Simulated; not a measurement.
# GaP: Mn on a Ga site, part 3 of 3

Aim: make a Mn on a Ga site in a supercell of 16 atoms of GaP, relax it, and find its formation energy, moment and surroundings.

DFT PBE, scalar-relativistic, plane waves, PAW. Earlier steps stand in the parts before.

**7. The log goes on: Mn on a Ga site (a), charge +0, atoms relaxed at the host's cell, started again with a moment of 2 muB**

The log, continued:

```text
SCF iter   1: F=—  HF=-36430.255814 eV  |F-HF|=—  |Δ(HF+E_count)|=         —  Δρ=2.55e-6 (↑2.55e-6 ↓5.91e-7)  dr2=3.11e-8  dr2_m=4.70e-9  M=4.000 μB ∫|m|=4.307 μB  β_m=0.65  ethr=4.39e-8  ⟨swp⟩=5.6  Hψ=11211  notcnv=0
preconditioner: auto → Kerker (q_TF=auto, 2.340 Å⁻¹)  [metal: Δε(μ)=0.001 eV  Ē_g=12.964 eV  σ=0.010 eV  W_gap=0.04  n_scr=64 (ndim 8)  ℏωp=23.9 eV  f_vac=0.012  D(μ)=49.51/eV (n_scr^D=748)]
spin=Collinear: Kerker preconditioning applied to the charge; magnetization (m = ρ↑ − ρ↓) channel mixes plain (no charge-response kernel on spin).
SCF iter   2: F=-36430.255814 eV  HF=-36430.255814 eV  |F-HF|=6.99e-9  |Δ(HF+E_count)|=   5.69e-7  Δρ=1.49e-6 (↑1.49e-6 ↓1.01e-6)  dr2=1.28e-8  dr2_m=2.35e-9  M=4.000 μB ∫|m|=4.307 μB  ethr=2.13e-11  ⟨swp⟩=5.2  Hψ=6836  notcnv=0
SCF 4 converged in 2 iterations: F = -36430.255814 eV  dr2 = 1.28e-8
relax step   4: F+E_penalty+E_count = -36430.25581445 eV  Δ(F+E_penalty+E_count) = -5.236e-8 eV  max|allowed force component| = 1.386e-2 eV/Å  Δτ_max = 0.0000 Å  (2 SCF iters, accepted)
SCF converged after 2 iterations
Magnetization: 4.0000 μB (75.0000 up, 71.0000 down)
Absolute magnetization: 4.3016 μB (∫|ρ↑−ρ↓|, with the PAW one-centre terms)
Spin contamination: 0.2157 ħ² per cell (⟨S²⟩ above its minimum at these occupations)
Per-site moments (μB) at R_I (Å): [(3.357487115403431, 0.9702433955651337), (0.013668885711126972, 0.9832919260561757), (0.014245947257764803, 0.9842130111525199), (0.013956490150751111, 0.9840693242521031), (0.014343945814008798, 0.9841426536224795), (0.014107509859689, 0.9845665526796382), (0.014467604794939583, 0.9841756874302281), (0.0005273282831694577, 0.9824355092866665), (-0.017619544993502805, 0.9706627334056738), (-0.0013382977355570378, 0.983178031352048), (-0.002098393988754984, 0.9824355092866665), (-0.0011248875986770014, 0.9827043893429335), (-0.023314973132625094, 0.9703965308850808), (-0.027468722883305974, 0.9712673672976426), (-0.02038501036086981, 0.9702433955651337), (-0.0017038179023327745, 0.9835386737265366)]
Free energy (F): -36430.255814 eV
Harris-Foulkes:  -36430.255814 eV  (|F-HF|=6.99e-9)
Internal energy: -36430.253339 eV  (E = F + TS)
E sigma→0 (E₀):  -36430.254577 eV
Entropy (-TS):   -0.002476 eV (-0.155 meV/atom)
Fermi energy:    7.248269 eV
--- Per-component energies (eV) ---
  E_band       = -789.671560
  E_kinetic    = 1669.303056
  E_local      = -18298.173967  (includes V_loc(G=0)·N_el)
  E_nonlocal   = 3492.703914
  E_hartree    = 8312.973314
  E_xc         = -1084.876661
  E_vxc        = -1031.787580  (∫ρ·V_xc dr)
  E_paw        = -19783.215672  (= ΣΔE_a)
  E_vpaw       = -3247.658878  (= ΣTr[D̂ρ^β])
  E_aug_tail   = -0.000588  (compensation charges beyond the density's cutoff)
  E_ewald      = -10738.966735
  E_smearing   = -0.002476  (= −TS)
  E_closure    = 0.000000  (closes the sum)
  Σ components = -36430.255814   (vs F -36430.255814, Δ=0.00e0)
--- Forces (eV/Å), atoms counted from 1 ---
  atom   1  Mn     0.00011465    -0.00824355    -0.01144220
  atom   2  Ga    -0.00302338     0.00711554     0.00863875
  atom   3  Ga    -0.00463296     0.00477649    -0.00223988
  atom   4  Ga    -0.00874529     0.00070237    -0.00445400
  atom   5  Ga     0.00475918    -0.01126170    -0.00253978
  atom   6  Ga    -0.01351656    -0.00463097    -0.00113052
  atom   7  Ga    -0.00229909    -0.00484277    -0.00472755
  atom   8  Ga    -0.00045650    -0.00598921    -0.01077906
  atom   9  P      0.00028385    -0.00563398     0.00172543
  atom  10  P      0.00831012     0.00218478    -0.00197132
  atom  11  P      0.00226677     0.00629482     0.00664172
  atom  12  P      0.00188379    -0.00093526     0.00835272
  atom  13  P      0.00416770     0.01386109     0.00118530
  atom  14  P      0.00141329    -0.00289399     0.01371490
  atom  15  P      0.00862972     0.00645746    -0.00282720
  atom  16  P      0.00084346     0.00303686     0.00185752
  max |Σ_I F_I| component: 4.85e-6 eV/Å
--- Band table (eV; the first three rows and the last of 16) ---
  k-point 0 ↑: bands = ["-74.1424", "-42.8918", "-42.8829", "-42.8786", "-7.8295", "-7.8288", "-7.8277", "-7.8070", "-7.7867", "-7.7835", "-7.7820", "-7.7288", "-7.7284", "-7.7263", "-7.7140", "-7.7131", "-7.7130", "-7.7129", "-7.7124", "-7.6932", "-7.6930", "-7.6926", "-7.6762", "-7.6757", "-7.6755", "-7.6748", "-7.6732", "-7.6724", "-7.6461", "-7.6459", "-7.6434", "-7.6427", "-7.6417", "-7.6389", "-7.6388", "-7.6382", "-7.6299", "-7.6260", "-7.6256", "-5.3568", "-3.5067", "-3.5036", "-3.5019", "-3.2413", "-2.6265", "-2.6232", "-2.6221", "0.1491", "0.1504", "0.2575", "0.3884", "0.3894", "0.3914", "1.9625", "3.7848", "3.7868", "3.7908", "4.2243", "4.2253", "4.2261", "4.2314", "4.2356", "4.5448", "4.5483", "4.5492", "5.7281", "5.7311", "5.7332", "5.9642", "5.9662", "6.2896", "6.2919", "6.2933", "7.6289", "7.6312", "7.6369", "8.3820", "8.4150", "8.4169", "8.4190", "8.5716", "8.8828", "8.8851", "8.8950", "8.9001", "8.9016", "10.8461", "10.8484", "10.8489", "10.9126"]
  k-point 1 ↑: bands = ["-74.1424", "-42.8918", "-42.8829", "-42.8786", "-7.8174", "-7.8149", "-7.8131", "-7.8033", "-7.7903", "-7.7868", "-7.7712", "-7.7485", "-7.7192", "-7.7189", "-7.7175", "-7.7157", "-7.7017", "-7.7004", "-7.6995", "-7.6989", "-7.6977", "-7.6966", "-7.6932", "-7.6920", "-7.6872", "-7.6617", "-7.6608", "-7.6604", "-7.6581", "-7.6569", "-7.6544", "-7.6443", "-7.6432", "-7.6430", "-7.6410", "-7.6397", "-7.6357", "-7.6308", "-7.6286", "-4.7122", "-4.5470", "-3.1909", "-3.1887", "-3.1711", "-3.1707", "-3.1666", "-2.8899", "0.7411", "0.7439", "0.7584", "0.8188", "0.8213", "2.0502", "2.6426", "3.2752", "3.3860", "3.3898", "3.5710", "3.6255", "3.6285", "3.9802", "3.9841", "4.3012", "4.5344", "4.5361", "4.8488", "4.8620", "5.0707", "5.0727", "5.4855", "5.4864", "5.6220", "6.2459", "6.2477", "7.2485", "7.2541", "8.8679", "9.0062", "9.2594", "9.2640", "9.3194", "9.6664", "9.6728", "10.6867", "11.5329", "11.5348", "11.6217", "11.6301", "11.6737", "11.7122"]
  k-point 2 ↑: bands = ["-74.1424", "-42.8918", "-42.8829", "-42.8786", "-7.8164", "-7.8162", "-7.8153", "-7.8039", "-7.7862", "-7.7846", "-7.7755", "-7.7451", "-7.7241", "-7.7235", "-7.7126", "-7.7123", "-7.7015", "-7.7006", "-7.6999", "-7.6968", "-7.6961", "-7.6945", "-7.6935", "-7.6931", "-7.6926", "-7.6644", "-7.6626", "-7.6614", "-7.6540", "-7.6539", "-7.6520", "-7.6473", "-7.6466", "-7.6416", "-7.6370", "-7.6354", "-7.6351", "-7.6339", "-7.6328", "-4.7127", "-4.5472", "-3.1911", "-3.1893", "-3.1745", "-3.1653", "-3.1633", "-2.8925", "0.7386", "0.7414", "0.7571", "0.8178", "0.8200", "2.0494", "2.6458", "3.2775", "3.3907", "3.3931", "3.5682", "3.6281", "3.6319", "3.9824", "3.9855", "4.3034", "4.5342", "4.5372", "4.8469", "4.8594", "5.0690", "5.0713", "5.4838", "5.4844", "5.6245", "6.2410", "6.2450", "7.2509", "7.2519", "8.8682", "9.0049", "9.2593", "9.2670", "9.3122", "9.6674", "9.6721", "10.6906", "11.5269", "11.5338", "11.6144", "11.6250", "11.6689", "11.7190"]
  k-point 7 ↓: bands = ["-70.3174", "-39.1531", "-39.1343", "-39.1184", "-7.8129", "-7.8123", "-7.8105", "-7.7988", "-7.7821", "-7.7779", "-7.7681", "-7.7422", "-7.7174", "-7.7168", "-7.7099", "-7.7088", "-7.6992", "-7.6952", "-7.6944", "-7.6931", "-7.6918", "-7.6897", "-7.6892", "-7.6881", "-7.6843", "-7.6594", "-7.6562", "-7.6535", "-7.6532", "-7.6501", "-7.6495", "-7.6419", "-7.6406", "-7.6355", "-7.6332", "-7.6329", "-7.6302", "-7.6287", "-7.6248", "-4.7052", "-4.5209", "-3.1874", "-3.1836", "-3.1674", "-3.1592", "-3.1497", "-2.8578", "0.7657", "0.7783", "0.7818", "0.8550", "0.8568", "2.2081", "2.8994", "3.3678", "3.6610", "3.6621", "3.7115", "3.7352", "3.7415", "4.6009", "4.7562", "4.7637", "4.8523", "4.8724", "5.0628", "5.0729", "5.7073", "5.7094", "6.1926", "6.1949", "7.8735", "7.8756", "7.8841", "8.6784", "8.6982", "8.8736", "9.0550", "9.2740", "9.2835", "9.3500", "10.1959", "10.2035", "11.1393", "11.5560", "11.5625", "11.6517", "11.6567", "11.7033", "11.7898"]
--- Relaxed structure (4 steps of the walk, 3 accepted, 0 SCFs on fresh bases) ---
  F+E_penalty+E_count = -36430.25581445 eV   max|allowed force component| = 1.386e-2 eV/Å
  atoms:
    - { symbol: Mn, position: [0.4989208365000001, 0.501049978, -0.0016909060999999725] }
    - { symbol: Ga, position: [0.4988847525, 0.0008111227999999804, -0.00045390839999998045] }
    - { symbol: Ga, position: [0.9988759720000002, 0.5005417780000001, -0.001264689900000171] }
    - { symbol: Ga, position: [0.9990756628000002, 0.0015654672999999009, -0.0011824149999999922] }
    - { symbol: Ga, position: [0.4988755654, 0.5006824535, 0.4993356359000002] }
    - { symbol: Ga, position: [0.4984977756, 0.0022022299000000745, 0.49951694760000004] }
    - { symbol: Ga, position: [0.9997701836000001, 0.5010726577000003, 0.49890146539999997] }
    - { symbol: Ga, position: [0.9990484222, 0.0013135030000001047, 0.4989015265999998] }
    - { symbol: P, position: [0.37572874760000013, 0.3787311796999999, 0.36848535220000006] }
    - { symbol: P, position: [0.37399985770000005, 0.8761066041999999, 0.3745412967000001] }
    - { symbol: P, position: [0.8741952219, 0.3759823468, 0.37408057610000006] }
    - { symbol: P, position: [0.8739780976000001, 0.8764044688000003, 0.3741095215] }
    - { symbol: P, position: [0.3750404473000001, 0.3778092580000001, 0.8753530701] }
    - { symbol: P, position: [0.37552217870000004, 0.8714579554000002, 0.8757236361000003] }
    - { symbol: P, position: [0.8689398116, 0.37804565, 0.8749428314000001] }
    - { symbol: P, position: [0.8741058938, 0.8759558569000002, 0.8739909254999999] }
--- Löwdin populations: 16 sites ---
  site symbol       q [e]    m [muB]
     0     Mn     14.1310     3.7716
     1     Ga     12.9443     0.0371
     2     Ga     12.9433     0.0371
     3     Ga     12.9431     0.0364
     4     Ga     12.9428     0.0364
     5     Ga     12.9431     0.0367
     6     Ga     12.9432     0.0372
     7     Ga     12.9245     0.0009
     8      P      5.1836    -0.0092
     9      P      5.0174    -0.0021
    10      P      5.0168    -0.0035
    11      P      5.0175    -0.0017
    12      P      5.1777    -0.0227
    13      P      5.1693    -0.0356
    14      P      5.1808    -0.0156
    15      P      5.0173    -0.0028
  spilling = 0.003455 (of n_electrons = 146.000000)
```

It took 5.3 min on 2 threads of Intel Xeon at 2.50GHz (Skylake/Cascade Lake), shared host; peak memory 0.99 GiB.

The steps of the relaxation:

| step | energy from step 1 (eV/cell) | largest force component (eV/Å) |
| --- | --- | --- |
| 1 | 0.0000 | 0.0141 |
| 2 | 0.0000 | 0.0139 |
| 3x | 0.0044 | 0.1623 |
| 4 | 0.0000 | 0.0139 |

Step 1 is the start. Step 2 solves the same geometry again. 1 step was tried and not accepted (marked x).

The cell's moment is 4.00 μB; within the atoms' spheres the largest parts sit on Mn1 (3.36).

Both starts end within 3 meV of each other, with 4.00 and 4.00 μB.

**8. Formation energy and levels**

| charge | E(defect cell) - E(host) (eV) | formation energy (eV) | moment over the host's (μB) | largest move (Å) | neighbours |
| --- | --- | --- | --- | --- | --- |
| 0 | -114.890 | 0.95 | 4.00 | 0.04 | 4 P at 2.35 Å |

Atoms are taken from and returned to the elements' standard states: Ga -3783.020 eV, Mn -3898.860 eV an atom at this level.

**9. What came out**

This closing draws on all 3 parts.

| quantity | value |
| --- | --- |
| formation energy, neutral | 0.95 eV |
| moment, neutral | 4.00 μB |
| nearest atoms after relaxation, one image of each, neutral | 4 P at 2.35 Å |

The neutral defect costs 0.95 eV against the elements. The neutral defect changes the cell's moment by 4.00 μB. With 16 host sites the defect feels its images, so energies are good to tenths of an eV at best. Other minima may exist. Where the defect's electrons or holes spill into a band, band filling in so small a cell adds more.
